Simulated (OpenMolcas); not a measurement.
# Ag³⁺ among point charges: CASSCF and CASPT2 levels and susceptibility

How does a field of 6 point charges split the states of Ag³⁺, and what χT follows?

Method: state-averaged CASSCF and CASPT2, spin-orbit coupling by RASSI with atomic mean-field integrals. Code: OpenMolcas 26.06.

## Step 1: The atom as given

* Species: Ag³⁺ (silver, Z = 47, 44 electrons)
* Basis: ANO-RCC-VTZP [7s6p4d2f1g], 68 functions
* Scalar Hamiltonian: DKH2, point nucleus
* Inactive shells: 1s 2s 2p 3s 3p 3d 4s 4p
* Active space: 8 electrons in 5 orbitals (4d)
* Some configurations of this space: 4d8
* Orbitals: optimised for each spin and parity, averaged over all roots

Outer shells as boxes (Hund's rule):

4d8
```
4d [↑↓][↑↓][↑↓][↑ ][↑ ]
```

The ion sits among 6 point charges of -0.85 e arranged as an octahedron (Oh), 2.08 Å from the ion.

The work runs as a chain of OpenMolcas steps in one folder; each step below is one input file. Labels, J, g values, rates, χT and fits are worked out afterwards by a script from the matrices that RASSI stores. The input lists half of the charges; inversion (Group=XYZ) makes the rest.

## Step 2: Basis and integrals

a.inp reads:

```
&GATEWAY
Coord
1

Ag 0.0 0.0 0.0
Basis=ANO-RCC-VTZP
Group=XYZ
NoMove
AngMom=0.0 0.0 0.0
AMFI
XField
3 Angstrom 0
2.080000 0.000000 0.000000 -0.850000
0.000000 2.080000 0.000000 -0.850000
0.000000 0.000000 2.080000 -0.850000
&SEWARD
```

Launch:

```sh
OMP_NUM_THREADS=1 MOLCAS_MEM=1689 MOLCAS_PROJECT=a pymolcas a.inp > a.log
```

What it wrote:

```text
Basis set label: AG.ANO-RCC...7S6P4D2F1G.

      Electronic valence basis set:
      ------------------
      Associated Effective Charge  47.000000 au
      Associated Actual Charge     47.000000 au
      Nuclear Model: Point charge

      Shell  nPrim  nBasis  Cartesian Spherical Contaminant
         s      21       7        X
         p      18       6        X
         d      13       4                 X
         f       6       2                 X
         g       4       1                 X
                  Relativistic Douglas-Kroll-Hess integrals:
                    - DKH order of Hamiltonian: 2
                    - DKH order of Properties : 0
                  Atomic mean-field integrals
```

## Step 3: Reference wave functions, triplets of even parity, 10 roots

a.inp reads:

```
&RASSCF
FileOrb=start.orb
Symmetry=1
Spin=3
nActEl=8 0 0
Inactive=9 9
Ras2=5 0
CIRoot=10 10 1
SDav=10
CIMx=300
Iter=120 100
PrWF=0.3
OrbListing=Nothing
MaxOrb=0
>>> COPY $Project.JobIph JOB001
```

Launch:

```sh
OMP_NUM_THREADS=1 MOLCAS_MEM=1689 MOLCAS_PROJECT=a pymolcas a.inp > a.log
```

start.orb holds the contracted functions of the basis, ordered by shell, or the orbitals of the step before.

What it wrote, cut to the lines that bear on the results:

```text
[...]
      Number of active orbitals                  5
[...]
      Spin quantum number                      1.0
[...]
      Active orbitals                            5   0
[...]
      Number of CSFs                            10
      Number of root(s) required                10
[...]
      Convergence after  8 iterations
[...]
      Natural orbitals and occupation numbers for root  1
      sym 1:   2.000000   2.000000   1.000000   2.000000   1.000000
      Natural orbitals and occupation numbers for root  2
      sym 1:   2.000000   1.233687   1.766313   1.766313   1.233687
      Natural orbitals and occupation numbers for root  3
      sym 1:   2.000000   1.857910   1.857910   1.142090   1.142090
::    RASSCF root number  1 Total energy:  -5313.60917315
::    RASSCF root number  2 Total energy:  -5313.59957891
::    RASSCF root number  3 Total energy:  -5313.59957891
[...]
::    RASSCF root number  7 Total energy:  -5313.59207956
::    RASSCF root number  8 Total energy:  -5313.52571410
::    RASSCF root number  9 Total energy:  -5313.52571410
::    RASSCF root number 10 Total energy:  -5313.52571410
```

## Step 4: CASSCF: singlets of even parity, 15 roots

a.inp reads:

```
&RASSCF
FileOrb=start.orb
Symmetry=1
Spin=1
nActEl=8 0 0
Inactive=9 9
Ras2=5 0
CIRoot=15 15 1
SDav=15
CIMx=300
Iter=120 100
PrWF=0.3
OrbListing=Nothing
MaxOrb=0
>>> COPY $Project.JobIph JOB002
```

Launch:

```sh
OMP_NUM_THREADS=1 MOLCAS_MEM=1689 MOLCAS_PROJECT=a pymolcas a.inp > a.log
```

What it wrote, cut to the lines that bear on the results:

```text
[...]
      Number of active orbitals                  5
[...]
      Spin quantum number                      0.0
[...]
      Active orbitals                            5   0
[...]
      Number of CSFs                            15
      Number of root(s) required                15
[...]
      Convergence after  7 iterations
[...]
      Natural orbitals and occupation numbers for root  1
      sym 1:   1.984810   1.847824   1.215445   1.736477   1.215445
      Natural orbitals and occupation numbers for root  2
      sym 1:   1.727931   1.976264   1.215445   1.864917   1.215445
      Natural orbitals and occupation numbers for root  3
      sym 1:   1.391423   1.854960   1.585839   1.738616   1.429161
::    RASSCF root number  1 Total energy:  -5313.54059174
::    RASSCF root number  2 Total energy:  -5313.54059174
::    RASSCF root number  3 Total energy:  -5313.53347444
[...]
::    RASSCF root number 12 Total energy:  -5313.49764563
::    RASSCF root number 13 Total energy:  -5313.49764563
::    RASSCF root number 14 Total energy:  -5313.49764563
::    RASSCF root number 15 Total energy:  -5313.35726457
```

## Step 5: RASSI: spin-orbit coupling between the states

a.inp reads:

```
&RASSI
NrOfJobIphs=2 10 15
1 2 3 4 5 6 7 8 9 10
1 2 3 4 5 6 7 8 9 10 11 12 13 14 15
IphNames
JOB001
JOB002
EJob
SpinOrbit
DIPRint=1.0
SOCoupling=1000.0
Subsets=2
Property=9
'ANGMOM' 1 'ANGMOM' 2 'ANGMOM' 3 'MLTPL  1' 1 'MLTPL  1' 2 'MLTPL  1' 3
'AMFI' 1 'AMFI' 2 'AMFI' 3
SOProperty=3
'ANGMOM' 1 'ANGMOM' 2 'ANGMOM' 3
```

What it wrote:

```text
SPIN-FREE ENERGIES:
  (Shifted by EMIN (a.u.) =      -5313.6091731483)

 SF State       Relative EMIN(au)   Rel lowest level(eV)    D:o, cm**(-1)      L_eff

     1             0.0000000000        0.0000000000              0.0000         3.0
     2             0.0095942382        0.2610725219           2105.6919         3.0
     3             0.0095942382        0.2610725219           2105.6919         3.0
     4             0.0095942382        0.2610725219           2105.6919         3.0
     5             0.0170935857        0.4651401615           3751.6084         3.0
     6             0.0170935857        0.4651401615           3751.6084         3.0
     7             0.0170935857        0.4651401615           3751.6084         3.0
    11             0.0685814089        1.8661952078          15051.8794         2.1
    12             0.0685814089        1.8661952078          15051.8794         2.1
    13             0.0756987075        2.0598667685          16613.9459         2.0
    14             0.0756987075        2.0598667685          16613.9459         2.0
    15             0.0756987075        2.0598667685          16613.9459         2.0
    10             0.0834590435        2.2710362693          18317.1428         1.0
     8             0.0834590435        2.2710362693          18317.1428         1.0
     9             0.0834590435        2.2710362693          18317.1428         1.0
    16             0.1031203832        2.8060485770          22632.3081         4.0
    17             0.1055145583        2.8711974013          23157.7688         4.0
    18             0.1055145583        2.8711974013          23157.7688         4.0
    19             0.1055145583        2.8711974013          23157.7688         4.0
    20             0.1090399690        2.9671287125          23931.5070         3.9
    21             0.1090399690        2.9671287125          23931.5070         3.9
    22             0.1115275152        3.0348182922          24477.4603         4.0
    23             0.1115275152        3.0348182922          24477.4603         4.0
    24             0.1115275152        3.0348182922          24477.4603         4.0
    25             0.2519085818        6.8547817179          55287.5431         0.1
     Dipole printing threshold changed to   1.00000000E+00
Eigenvalues of complex Hamiltonian:
   -----------------------------------
  (Shifted by EMIN (a.u.) =      -5313.6091731483)

 SO State       Relative EMIN(au)   Rel lowest level(eV)    D:o, cm**(-1)     J-value

     1            -0.0090254145        0.0000000000              0.0000         3.0
     2            -0.0090254145        0.0000000000              0.0000         3.1
     3            -0.0090254145        0.0000000000              0.0000         3.3
     4            -0.0018592171        0.1950021661           1572.7985         3.5
     5            -0.0018592171        0.1950021661           1572.7985         2.8
     6            -0.0001894764        0.2404381228           1939.2642         3.7
     7            -0.0001894764        0.2404381228           1939.2642         1.8
     8            -0.0001894764        0.2404381228           1939.2642         3.6
     9             0.0033916484        0.3378854927           2725.2303         3.2
    10             0.0138213833        0.6216930382           5014.2925         2.3
    11             0.0138213833        0.6216930382           5014.2925         2.2
    12             0.0138213833        0.6216930382           5014.2925         2.3
    13             0.0139122945        0.6241668579           5034.2452         2.4
    14             0.0175312317        0.7226431575           5828.5101         2.1
    15             0.0175312317        0.7226431575           5828.5101         2.1
    16             0.0175312317        0.7226431575           5828.5101         2.9
    17             0.0264956780        0.9665781676           7795.9787         1.9
    18             0.0264956780        0.9665781677           7795.9787         1.4
    19             0.0264956780        0.9665781676           7795.9787         1.9
    20             0.0270954040        0.9828975422           7927.6033         1.2
    21             0.0270954040        0.9828975422           7927.6033         1.9
    22             0.0651066978        2.0172375402          16270.1180         1.2
    23             0.0651066978        2.0172375402          16270.1180         2.0
    24             0.0664353825        2.0533928940          16561.7306         1.8
    25             0.0664353825        2.0533928940          16561.7306         1.4
    26             0.0664353825        2.0533928940          16561.7306         1.5
    27             0.0873260016        2.6218555988          21146.6915         2.0
    28             0.0873260016        2.6218555988          21146.6915         1.3
    29             0.0877645745        2.6337897744          21242.9471         0.6
    30             0.0877645745        2.6337897744          21242.9471         0.6
    31             0.0877645745        2.6337897744          21242.9471         1.0
    32             0.0892630954        2.6745666046          21571.8345         0.1
    33             0.0916759808        2.7402245622          22101.4016         1.8
    34             0.0916759808        2.7402245622          22101.4016         1.8
    35             0.0916759808        2.7402245622          22101.4016         1.1
    36             0.1039249235        3.0735352737          24789.7338         3.2
    37             0.1062370397        3.1364511604          25297.1846         3.7
    38             0.1062370397        3.1364511604          25297.1846         2.1
    39             0.1062370397        3.1364511604          25297.1846         3.5
    40             0.1100993590        3.2415502230          26144.8657         3.0
    41             0.1100993590        3.2415502230          26144.8657         3.1
Weights of the five most important spin-orbit-free states for each spin-orbit state.

 SO State  Total energy (au)           Spin-free states, spin, and weights
 -------------------------------------------------------------------------------------------------------
    1        -0.009025       1 1.0  0.6629    2 1.0  0.1510    4 1.0  0.1496    5 1.0  0.0102    6 1.0  0.0093
    2        -0.009025       1 1.0  0.6629    3 1.0  0.1540    4 1.0  0.0806    2 1.0  0.0739    5 1.0  0.0078
    3        -0.009025       1 1.0  0.6629    3 1.0  0.1466    2 1.0  0.0836    4 1.0  0.0783    7 1.0  0.0117
    4        -0.001859       4 1.0  0.4323    2 1.0  0.1974    7 1.0  0.1218    3 1.0  0.1159    6 1.0  0.1064
    5        -0.001859       3 1.0  0.3812    2 1.0  0.2997    5 1.0  0.1460    4 1.0  0.0648    6 1.0  0.0581
    6        -0.000189       4 1.0  0.2559    3 1.0  0.2432    5 1.0  0.2041    7 1.0  0.1183    6 1.0  0.0899
    7        -0.000189       2 1.0  0.2826    3 1.0  0.2794    7 1.0  0.2054    6 1.0  0.2004    4 1.0  0.0192
    8        -0.000189       4 1.0  0.3062    2 1.0  0.2165    5 1.0  0.2018    6 1.0  0.1220    7 1.0  0.0885
    9         0.003392       6 1.0  0.3308    7 1.0  0.3308    5 1.0  0.3308   16 0.0  0.0075    8 1.0  0.0001
   10         0.013821       1 1.0  0.2962    3 1.0  0.1616    2 1.0  0.1486    4 1.0  0.1264    6 1.0  0.1027
   11         0.013821       1 1.0  0.2962    3 1.0  0.1844    2 1.0  0.1584    6 1.0  0.1076    7 1.0  0.0958
   12         0.013821       1 1.0  0.2962    4 1.0  0.2164    2 1.0  0.1296    5 1.0  0.1167    7 1.0  0.0935
```

Time for these steps: 6 s (1 thread of Arm Neoverse V1, shared host).

States without spin-orbit coupling:

| state | degeneracy | E (cm-1) | free-ion L (%) |
| --- | --- | --- | --- |
| 3A2 | 1 | 0 | F (100) |
| 3T2 | 3 | 2106 | F (100) |
| 3T1 | 3 | 3752 | F (100) |
| 1E | 2 | 15052 | D (95) |
| 1T2 | 3 | 16614 | D (98) |
| 3T1 | 3 | 18317 | P (100) |
| 1A1 | 1 | 22632 | G (100) |
| 1T1 | 3 | 23158 | G (100) |
| 1E | 2 | 23932 | G (95) |
| 1T2 | 3 | 24477 | G (98) |
| 1A1 | 1 | 55288 | S (100) |

With spin-orbit coupling:

```tsv
E (cm-1)	Degeneracy	Label	2S+1
0.0	3	T2	3
1573	2	E	3
1939	3	T1	3
2725	1	A1	3
5014	3	T2	3
5034	1	A2	3
5829	3	T1	3
7796	3	T2	3
7928	2	E	3
16270	2	E	1
16562	3	T2	3
21147	2	E	3
21243	3	T1	3
21572	1	A1	3
22101	3	T2	3
24790	1	A1	1
25297	3	T1	1
26145	2	E	1
26625	3	T2	1
57877	1	A1	1
```

Powder χT (cm³ K/mol): 2.50 at 2 K, 2.51 at 5 K, 2.51 at 10 K, 2.52 at 20 K, 2.55 at 50 K, 2.61 at 100 K, 2.66 at 150 K, 2.71 at 200 K, 2.77 at 250 K, 2.82 at 300 K.

A ligand-field fit to the states below 45000 cm-1 gives 10Dq = 2083 cm-1, B = 1048 cm-1 and C = 4236 cm-1 (C/B = 4.04), with a deviation of 20 cm-1.

Orbitals of the lowest block (energies include the constant potential of the surroundings):

| shell | space | energy (hartree) | mean occupation | ⟨r²⟩ (bohr²) |
| --- | --- | --- | --- | --- |
| 1s | inactive | -942.1762 | 2.000 | 0.00127 |
| 2s | inactive | -142.0658 | 2.000 | 0.0213 |
| 2p | inactive | -127.2917 | 6.000 | 0.0169 |
| 3s | inactive | -27.5455 | 2.000 | 0.154 |
| 3p | inactive | -22.5537 | 6.000 | 0.155 |
| 3d | inactive | -14.6598 | 10.000 | 0.141 |
| 4s | inactive | -4.4003 | 2.000 | 0.941 |
| 4p | inactive | -2.8468 | 6.000 | 1.12 |
| 4d | RAS2 |  | 8.000 | 1.83 |

(Part 1 of 2 ends here.)
